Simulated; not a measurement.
**LuScSe3: what a guessed cell relaxes into**

Aim: relax a trial structure of LuScSe3 and see where it ends.

Method: DFT PBE, scalar-relativistic, plane waves, PAW.

## Step 1: The structure to begin with

It takes space group Pm-3m (No. 221, cubic). Conventional cell: a = 4.682 Å, b = 4.682 Å, c = 4.682 Å, α = 90.00°, β = 90.00°, γ = 90.00°. Around Lu (site symmetry m-3m) lie 12 Se at 3.31 Å. Around Sc (site symmetry m-3m) lie 6 Se at 2.34 Å. Se (site symmetry 4/mmm) is surrounded by 2 Sc at 2.34 Å and 4 Lu at 3.31 Å.

As a file:

```xyz
5
Lattice="4.6817 0.0000 0.0000 0.0000 4.6817 0.0000 0.0000 0.0000 4.6817" Properties=species:S:1:pos:R:3 pbc="T T T"
Lu    0.0000    0.0000    0.0000
Sc    2.3409    2.3409    2.3409
Se    0.0000    2.3409    2.3409
Se    2.3409    2.3409    0.0000
Se    2.3409    0.0000    2.3409
```

Recipe of the guess: species swapped into a database cell of LiEuH3 (Pm-3m, No. 221), with Sc on the Li sites, Lu on the Eu sites and Se on the H sites. Its size is a rough estimate.

## Step 2: A first look at the guess

input.yaml reads:

```yaml
crystal:
  lattice:
    - [4.6817018, 0.0, 0.0]
    - [0.0, 4.6817018, 0.0]
    - [0.0, 0.0, 4.6817018]
  atoms:
    - { symbol: Lu, position: [0.0, 0.0, 0.0] }
    - { symbol: Sc, position: [0.5, 0.5, 0.5] }
    - { symbol: Se, position: [0.0, 0.5, 0.5] }
    - { symbol: Se, position: [0.5, 0.5, 0.0] }
    - { symbol: Se, position: [0.5, 0.0, 0.5] }
basis:
  ecutwfc: 420
kpoints:
  mp_grid: { grid: [4, 4, 4] }
hamiltonian:
  xc: pbe
scf:
  occupations: { method: gaussian, width: 0.1 }
  lower_state_search: "off"
output:
  forces: true
  stress: true
  eigenvalues: true
```

On the command line:

```sh
dft run input.yaml --threads 1 --pin off --max-ram 2048MiB --backend cpu --events-out ev --progress --plain --runs-dir out
```

Standard output, shortened:

```text
[...]
SCF converged after 9 iterations
Free energy (F): -33278.590306 eV
[...]
E sigma→0 (E₀):  -33278.587077 eV
Entropy (-TS):   -0.006459 eV (-1.292 meV/atom)
Fermi energy:    13.458002 eV
[...]
--- Forces (eV/Å), atoms counted from 1 ---
  atom   1  Lu    -0.00000000    -0.00000000    -0.00000000
  atom   2  Sc     0.00000000    -0.00000000    -0.00000000
  atom   3  Se     0.00000000    -0.00000000     0.00000000
  atom   4  Se    -0.00000000     0.00000000     0.00000000
  atom   5  Se    -0.00000000    -0.00000000     0.00000000
[...]
--- Stress (GPa, compression-positive) ---
       24.519931       0.000000       0.000000
       -0.000000      24.519931       0.000000
        0.000000       0.000000      24.519931
  P = ⅓ Tr σ = 24.5199 GPa (245.199 kbar)
--- Band table (eV; the first three rows and the last of 10) ---
[...]
```

Wall time 3.4 s (1 thread of Arm Neoverse V2, shared host); peak memory 0.39 GiB.

The probe gives pressure 24.5 GPa, largest force 0.00 eV/Å, gap on this mesh none (metal). A guess like this is first relaxed loosely on the coarse mesh.

(Continued in part 2 of 3.)
